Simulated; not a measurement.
**C₃H₉ClSi: one molecule under many settings**

How do the results and run time of C₃H₉ClSi respond when the settings are drawn wide?

The runs use an electronic-structure code, Gaussian basis; the settings change from run to run.

### 1 The geometry

The structure was relaxed beforehand with PBE0-D4 in a triple-zeta def2 set.

14 atoms, charge 0, spin multiplicity 1.

Atoms are counted from 1 here; the program's logs count them from 0.

Bond lengths: Si1–C2 1.876 Å, Si1–H6 1.490 Å, Si1–H7 1.487 Å, Si1–H8 1.489 Å, C2–C3 1.523 Å, C2–H9 1.095 Å, C2–H10 1.096 Å, C3–C4 1.513 Å, C3–H11 1.095 Å, C3–H12 1.097 Å, C4–Cl5 1.788 Å, C4–H13 1.091 Å, C4–H14 1.090 Å. Angles: C2–Si1–H6 110.4°, C2–Si1–H7 110.7°, C2–Si1–H8 110.3°, H6–Si1–H7 108.6°, H6–Si1–H8 108.1°, H7–Si1–H8 108.8°, Si1–C2–C3 113.6°, Si1–C2–H9 108.3°, Si1–C2–H10 108.4°, C3–C2–H9 109.8°, C3–C2–H10 110.1°, H9–C2–H10 106.3°, C2–C3–C4 114.1°, C2–C3–H11 110.4°, C2–C3–H12 110.0°, C4–C3–H11 108.8°, C4–C3–H12 106.8°, H11–C3–H12 106.4° and more.

### 2 PBE-QIDH/def2-mTZVPP

Options: charge +1, multiplicity 2, atoms shaken by 0.08 Å, density fitting with def2-universal-jkfit.

Input file in.yaml:

```yaml
crystal:
  periodic: [false, false, false]
  atoms:
    - {symbol: Si, position_ang: [-1.729688, 0.812956, 0.861538]}
    - {symbol: C, position_ang: [-0.208888, 0.612891, 0.002889]}
    - {symbol: C, position_ang: [0.489312, -0.680962, -0.056429]}
    - {symbol: C, position_ang: [1.609755, -0.806496, -0.705142]}
    - {symbol: Cl, position_ang: [1.234024, -0.700905, -2.677239]}
    - {symbol: H, position_ang: [-1.439279, 0.636278, 2.361720]}
    - {symbol: H, position_ang: [-2.378418, 2.097504, 0.782389]}
    - {symbol: H, position_ang: [-2.612508, -0.378979, 0.600860]}
    - {symbol: H, position_ang: [-0.628314, 0.891191, -1.082571]}
    - {symbol: H, position_ang: [0.306737, 1.389263, 0.007696]}
    - {symbol: H, position_ang: [-0.200829, -1.551833, -0.090317]}
    - {symbol: H, position_ang: [0.932927, -0.604735, 0.988980]}
    - {symbol: H, position_ang: [2.331637, 0.044833, -0.722603]}
    - {symbol: H, position_ang: [2.290601, -1.728348, -0.701814]}
basis:
  gaussian: {orbitals: def2-mTZVPP, fitting: {mean_field: def2-universal-jkfit}}
total_charge: 1
magnetization: {spin_polarized: true, initial_magnetization: 1}
hamiltonian: {xc: {name: PBE-QIDH}}
output: {forces: true}
```

Launch:

```console
$ dft run in.yaml --threads 4 --pin off --events-out ev --progress --plain --max-ram 10444MiB
```

Log, shortened:

```text
Functional definition: PBE-QIDH
  name "PBE-QIDH"
  cite "Brémond, Sancho-García, Pérez-Jiménez & Adamo, J. Chem. Phys. 141, 031101 (2014) doi:10.1063/1.4890314"
  cite "Perdew, Burke & Ernzerhof, Phys. Rev. Lett. 77, 3865 (1996) doi:10.1103/PhysRevLett.77.3865"
[...]
643 factors; integrals over basis functions are off by at most 3.5e-1 eV
[...]
mean field -23621.54414717 eV, -868.0757361509 hartree, gradient 2.3e-6 eV, S^2 0.757055; 6 other end points of the search recorded, 0 dependent functions left out
13 core orbitals not correlated: weight in the atoms' cores, before any rotation towards them, 1.000 or more for the frozen orbitals, at most 0.000 for the correlated occupied ones
reference -23621.54416054 eV, -868.0757366422 hartree; 16, 15 occupied and 127, 128 virtual orbitals, 643 factors
second order -21.06375393 eV of doubles, -0.00000000 eV of singles
[...]
Total energy: -23628.56541185 eV, -868.3337628687 hartree
Atom 0 at    -1.729688     0.812956     0.861538 Å, force    -2.442896    -1.491060     3.973793 eV/Å
Atom 1 at    -0.208888     0.612891     0.002889 Å, force    -4.680987    -4.336033    -5.939552 eV/Å
Atom 2 at     0.489312    -0.680962    -0.056429 Å, force    -6.136749    -0.330554     5.986118 eV/Å
Atom 3 at     1.609755    -0.806496    -0.705142 Å, force     8.616047    -0.625435    -4.530051 eV/Å
Atom 4 at     1.234024    -0.700905    -2.677239 Å, force     0.100167    -0.178842    -0.115088 eV/Å
Atom 5 at    -1.439279     0.636278     2.361720 Å, force    -0.046445     0.152444    -0.832272 eV/Å
Atom 6 at    -2.378418     2.097504     0.782389 Å, force    -0.105554     0.523278    -0.601355 eV/Å
Atom 7 at    -2.612508    -0.378979     0.600860 Å, force     0.229788     0.588143    -0.328524 eV/Å
Atom 8 at    -0.628314     0.891191    -1.082571 Å, force     0.506587    -1.149869     1.338568 eV/Å
Atom 9 at     0.306737     1.389263     0.007696 Å, force     5.667475     6.819457     1.208788 eV/Å
Atom 10 at    -0.200829    -1.551833    -0.090317 Å, force     0.565940     0.573059     0.179525 eV/Å
Atom 11 at     0.932927    -0.604735     0.988980 Å, force    -0.131143    -1.076308    -0.435730 eV/Å
Atom 12 at     2.331637     0.044833    -0.722603 Å, force    -0.678652    -0.386243     0.173065 eV/Å
Atom 13 at     2.290601    -1.728348    -0.701814 Å, force    -1.463579     0.917962    -0.077287 eV/Å
Dipole moment:     1.005406    -0.383218    -0.532815 e Å
```

Run time: 19 s. Hardware: 4 threads of Intel Xeon at 2.60GHz, shared host.

Largest force 9.754 eV/Å, ⟨S²⟩ 0.757.

### 3 PBE-QIDH/pcseg-2

Options: atoms shaken by 0.15 Å.

Input file in.yaml:

```yaml
crystal:
  periodic: [false, false, false]
  atoms:
    - {symbol: Si, position_ang: [-1.895370, 0.718897, 1.224204]}
    - {symbol: C, position_ang: [-0.175872, 0.456138, -0.133512]}
    - {symbol: C, position_ang: [0.685124, -0.572885, 0.095747]}
    - {symbol: C, position_ang: [1.659957, -0.834776, -1.019429]}
    - {symbol: Cl, position_ang: [1.249603, -0.641227, -2.416479]}
    - {symbol: H, position_ang: [-1.875204, 0.854345, 2.453908]}
    - {symbol: H, position_ang: [-2.459373, 2.093230, 0.638495]}
    - {symbol: H, position_ang: [-2.961852, -0.291411, 0.517737]}
    - {symbol: H, position_ang: [-0.571983, 0.954948, -1.216771]}
    - {symbol: H, position_ang: [0.192946, 1.669597, -0.065265]}
    - {symbol: H, position_ang: [-0.326947, -1.498196, -0.433244]}
    - {symbol: H, position_ang: [0.995129, -0.993116, 0.923571]}
    - {symbol: H, position_ang: [2.592804, 0.163705, -0.517839]}
    - {symbol: H, position_ang: [1.919443, -1.710648, -0.888851]}
basis:
  gaussian: {orbitals: pcseg-2}
hamiltonian: {xc: {name: PBE-QIDH}}
output: {forces: true}
```

Launched as before.

Log, shortened:

```text
Functional definition: PBE-QIDH
  name "PBE-QIDH"
  cite "Brémond, Sancho-García, Pérez-Jiménez & Adamo, J. Chem. Phys. 141, 031101 (2014) doi:10.1063/1.4890314"
  cite "Perdew, Burke & Ernzerhof, Phys. Rev. Lett. 77, 3865 (1996) doi:10.1103/PhysRevLett.77.3865"
[...]
1651 factors; integrals over basis functions are off by at most 1.2e-3 eV
[...]
mean field -23625.25099104 eV, -868.2119601505 hartree, gradient 3.5e-6 eV, S^2 0.000000; 0 other end points of the search recorded, 0 dependent functions left out
13 core orbitals not correlated: weight in the atoms' cores, before any rotation towards them, 1.000 or more for the frozen orbitals, at most 0.000 for the correlated occupied ones
reference -23625.25101024 eV, -868.2119608560 hartree; 16, 16 occupied and 255, 255 virtual orbitals, 1651 factors
second order -26.46955754 eV of doubles, -0.00000000 eV of singles
[...]
Atom 4 at     1.249603    -0.641227    -2.416479 Å, force    -3.614374     2.238243   -12.437626 eV/Å
Atom 5 at    -1.875204     0.854345     2.453908 Å, force     0.539013     0.251230     7.663294 eV/Å
Atom 6 at    -2.459373     2.093230     0.638495 Å, force     0.671533    -1.275011     0.785940 eV/Å
Atom 7 at    -2.961852    -0.291411     0.517737 Å, force     1.268328     0.899756     1.510167 eV/Å
Atom 8 at    -0.571983     0.954948    -1.216771 Å, force     0.623868    -3.279439     2.505320 eV/Å
Atom 9 at     0.192946     1.669597    -0.065265 Å, force     0.378901    -2.875789     1.083372 eV/Å
Atom 10 at    -0.326947    -1.498196    -0.433244 Å, force     2.692466     1.371340     1.920204 eV/Å
Atom 11 at     0.995129    -0.993116     0.923571 Å, force     1.258585    -1.211823     4.555412 eV/Å
Atom 12 at     2.592804     0.163705    -0.517839 Å, force    -1.845157    -3.100601    -1.774605 eV/Å
Atom 13 at     1.919443    -1.710648    -0.888851 Å, force     3.859121    -8.189834     1.832159 eV/Å
Dipole moment:     0.159691    -0.115674     0.336461 e Å
```

Run time: 16 s. Hardware: 4 threads of Intel Xeon at 2.60GHz, shared host; peak memory 0.98 GiB.

Largest force 15.797 eV/Å, dipole 1.87 D.

### 4 RPBE/def2-TZVPP

This run has D3(BJ) with three-body dispersion, the search for lower states set to off.

Input file in.yaml:

```yaml
crystal:
  periodic: [false, false, false]
  atoms:
    - {symbol: Si, position_ang: [-1.773684, 0.781864, 1.003694]}
    - {symbol: C, position_ang: [-0.264460, 0.651039, -0.102973]}
    - {symbol: C, position_ang: [0.490998, -0.662629, 0.049126]}
    - {symbol: C, position_ang: [1.709147, -0.780798, -0.840277]}
    - {symbol: Cl, position_ang: [1.276527, -0.791179, -2.574807]}
    - {symbol: H, position_ang: [-1.378361, 0.666627, 2.435146]}
    - {symbol: H, position_ang: [-2.458531, 2.086952, 0.804726]}
    - {symbol: H, position_ang: [-2.733480, -0.314535, 0.699717]}
    - {symbol: H, position_ang: [-0.587221, 0.775659, -1.141690]}
    - {symbol: H, position_ang: [0.399238, 1.495918, 0.115764]}
    - {symbol: H, position_ang: [-0.172849, -1.510385, -0.147815]}
    - {symbol: H, position_ang: [0.840960, -0.777314, 1.082711]}
    - {symbol: H, position_ang: [2.390327, 0.059024, -0.698776]}
    - {symbol: H, position_ang: [2.248089, -1.709543, -0.655845]}
basis:
  gaussian: {orbitals: def2-TZVPP}
hamiltonian: {xc: {name: RPBE}, dispersion: d3bjatm}
scf: {lower_state_search: off}
```

Launched as before.

Log, shortened:

```text
Functional definition: RPBE
  name "RPBE"
  cite "Hammer, Hansen & Nørskov, Phys. Rev. B 59, 7413 (1999) doi:10.1103/PhysRevB.59.7413"
  cite "Perdew, Burke & Ernzerhof, Phys. Rev. Lett. 77, 3865 (1996) doi:10.1103/PhysRevLett.77.3865"
[...]
1653 factors; their error is unknown
[...]
mean field -23658.29935096 eV, -869.4264649764 hartree, gradient 1.1e-6 eV, S^2 0.000000; 0 other end points of the search recorded, 0 dependent functions left out
reference -23658.29940118 eV, -869.4264668222 hartree; 29, 29 occupied and 274, 274 virtual orbitals, 1653 factors
Total energy: -23659.92245703 eV, -869.4861130245 hartree
Checks for a lower state left out: stability, starts, cluster_reference, orbital_swaps, neighbouring_geometries, increment
```

Run time: 1.8 s. Hardware: 4 threads of Intel Xeon at 2.60GHz, shared host.

### 5 RPBE/6-31G*

This run has density fitting with def2-universal-jkfit, a grid of angular degree 23, finite nuclei.

Changes to in.yaml since step 4:

```diff
@@ -18,4 +18,3 @@
 basis:
-  gaussian: {orbitals: def2-TZVPP}
-hamiltonian: {xc: {name: RPBE}, dispersion: d3bjatm}
-scf: {lower_state_search: off}
+  gaussian: {orbitals: "6-31G*", fitting: {mean_field: def2-universal-jkfit}, final_grid: {core_spheres: 8, valence_spheres: 7, degree: 23}, nuclear_model: gaussian}
+hamiltonian: {xc: {name: RPBE}}
```

The command is unchanged.

Log:

```text
Functional definition: RPBE
  name "RPBE"
  cite "Hammer, Hansen & Nørskov, Phys. Rev. B 59, 7413 (1999) doi:10.1103/PhysRevB.59.7413"
  cite "Perdew, Burke & Ernzerhof, Phys. Rev. Lett. 77, 3865 (1996) doi:10.1103/PhysRevLett.77.3865"
  parameter kappa = 0.804
  parameter beta = 0.06672455060314922
  exchange = rpbe_x(kappa = kappa, mu = beta*pi^2/3)
  correlation = pbe_c(beta = beta)
643 factors; integrals over basis functions are off by at most 8.0e-2 eV
mean field evaluation 1: about -23647.6506 eV, gradient 5.5e1 eV
mean field evaluation 2: about -23634.7152 eV, gradient 8.7e1 eV
mean field evaluation 4: about -23655.3511 eV, gradient 2.6e0 eV
mean field evaluation 8: about -23655.3684 eV, gradient 2.7e-1 eV
mean field evaluation 16: about -23655.3686 eV, gradient 6.3e-5 eV
mean field -23655.36857202 eV, -869.3187608370 hartree, gradient 6.3e-5 eV, S^2 0.000000; 0 other end points of the search recorded, 0 dependent functions left out
reference -23655.36860910 eV, -869.3187621995 hartree; 29, 29 occupied and 72, 72 virtual orbitals, 643 factors
Total energy: -23655.36860910 eV, -869.3187621995 hartree
```

Wall time 0.55 s (4 threads of Intel Xeon at 2.60GHz, shared host).

### 6 r2SCAN/def2-SVPD

This run has finite nuclei, D3(BJ) with three-body dispersion, high accuracy.

Changes to in.yaml since step 5:

```diff
@@ -18,3 +18,5 @@
 basis:
-  gaussian: {orbitals: "6-31G*", fitting: {mean_field: def2-universal-jkfit}, final_grid: {core_spheres: 8, valence_spheres: 7, degree: 23}, nuclear_model: gaussian}
-hamiltonian: {xc: {name: RPBE}}
+  gaussian: {orbitals: def2-SVPD, nuclear_model: gaussian}
+hamiltonian: {xc: {name: r2SCAN}, dispersion: d3bjatm}
+accuracy: high
+output: {forces: true}
```

Same command.

Log, shortened:

```text
Functional definition: r2SCAN
  name "r2SCAN"
  cite "Furness, Kaplan, Ning, Perdew & Sun, J. Phys. Chem. Lett. 11, 8208 (2020) doi:10.1021/acs.jpclett.0c02405"
  cite "Furness, Kaplan, Ning, Perdew & Sun, J. Phys. Chem. Lett. 11, 9248 (2020) doi:10.1021/acs.jpclett.0c03077"
  parent r2scan
[...]
3669 factors; integrals over basis functions are off by at most 4.1e-9 eV
[...]
mean field -23646.22276572 eV, -868.9826586547 hartree, gradient 3.7e-8 eV, S^2 0.000000; 0 other end points of the search recorded, 0 dependent functions left out
[...]
reference -23646.22276698 eV, -868.9826587010 hartree; 29, 29 occupied and 154, 154 virtual orbitals, 3669 factors
Total energy: -23646.31828746 eV, -868.9861690138 hartree
Atom 0 at    -1.773684     0.781864     1.003694 Å, force    -0.114413     0.038654     0.066164 eV/Å
[...]
Atom 4 at     1.276527    -0.791179    -2.574807 Å, force    -0.108160     0.002729    -0.462566 eV/Å
Atom 5 at    -1.378361     0.666627     2.435146 Å, force     0.033842    -0.011998     0.108400 eV/Å
Atom 6 at    -2.458531     2.086952     0.804726 Å, force    -0.048509     0.095410    -0.014696 eV/Å
Atom 7 at    -2.733480    -0.314535     0.699717 Å, force    -0.069082    -0.086169    -0.023718 eV/Å
Atom 8 at    -0.587221     0.775659    -1.141690 Å, force    -0.057661     0.027189    -0.255636 eV/Å
Atom 9 at     0.399238     1.495918     0.115764 Å, force     0.174455     0.196762     0.033045 eV/Å
Atom 10 at    -0.172849    -1.510385    -0.147815 Å, force    -0.154462    -0.206644    -0.036697 eV/Å
Atom 11 at     0.840960    -0.777314     1.082711 Å, force     0.094484    -0.037748     0.228907 eV/Å
Atom 12 at     2.390327     0.059024    -0.698776 Å, force     0.183835     0.221366     0.044216 eV/Å
Atom 13 at     2.248089    -1.709543    -0.655845 Å, force     0.148981    -0.234029     0.053555 eV/Å
Dipole moment:     0.176599     0.006990     0.328297 e Å
```

Run time: 13 s. Hardware: 4 threads of Intel Xeon at 2.60GHz, shared host; peak memory 1 GiB.

Largest force 0.475 eV/Å, dipole 1.79 D.

(Continued in part 2 of 2.)
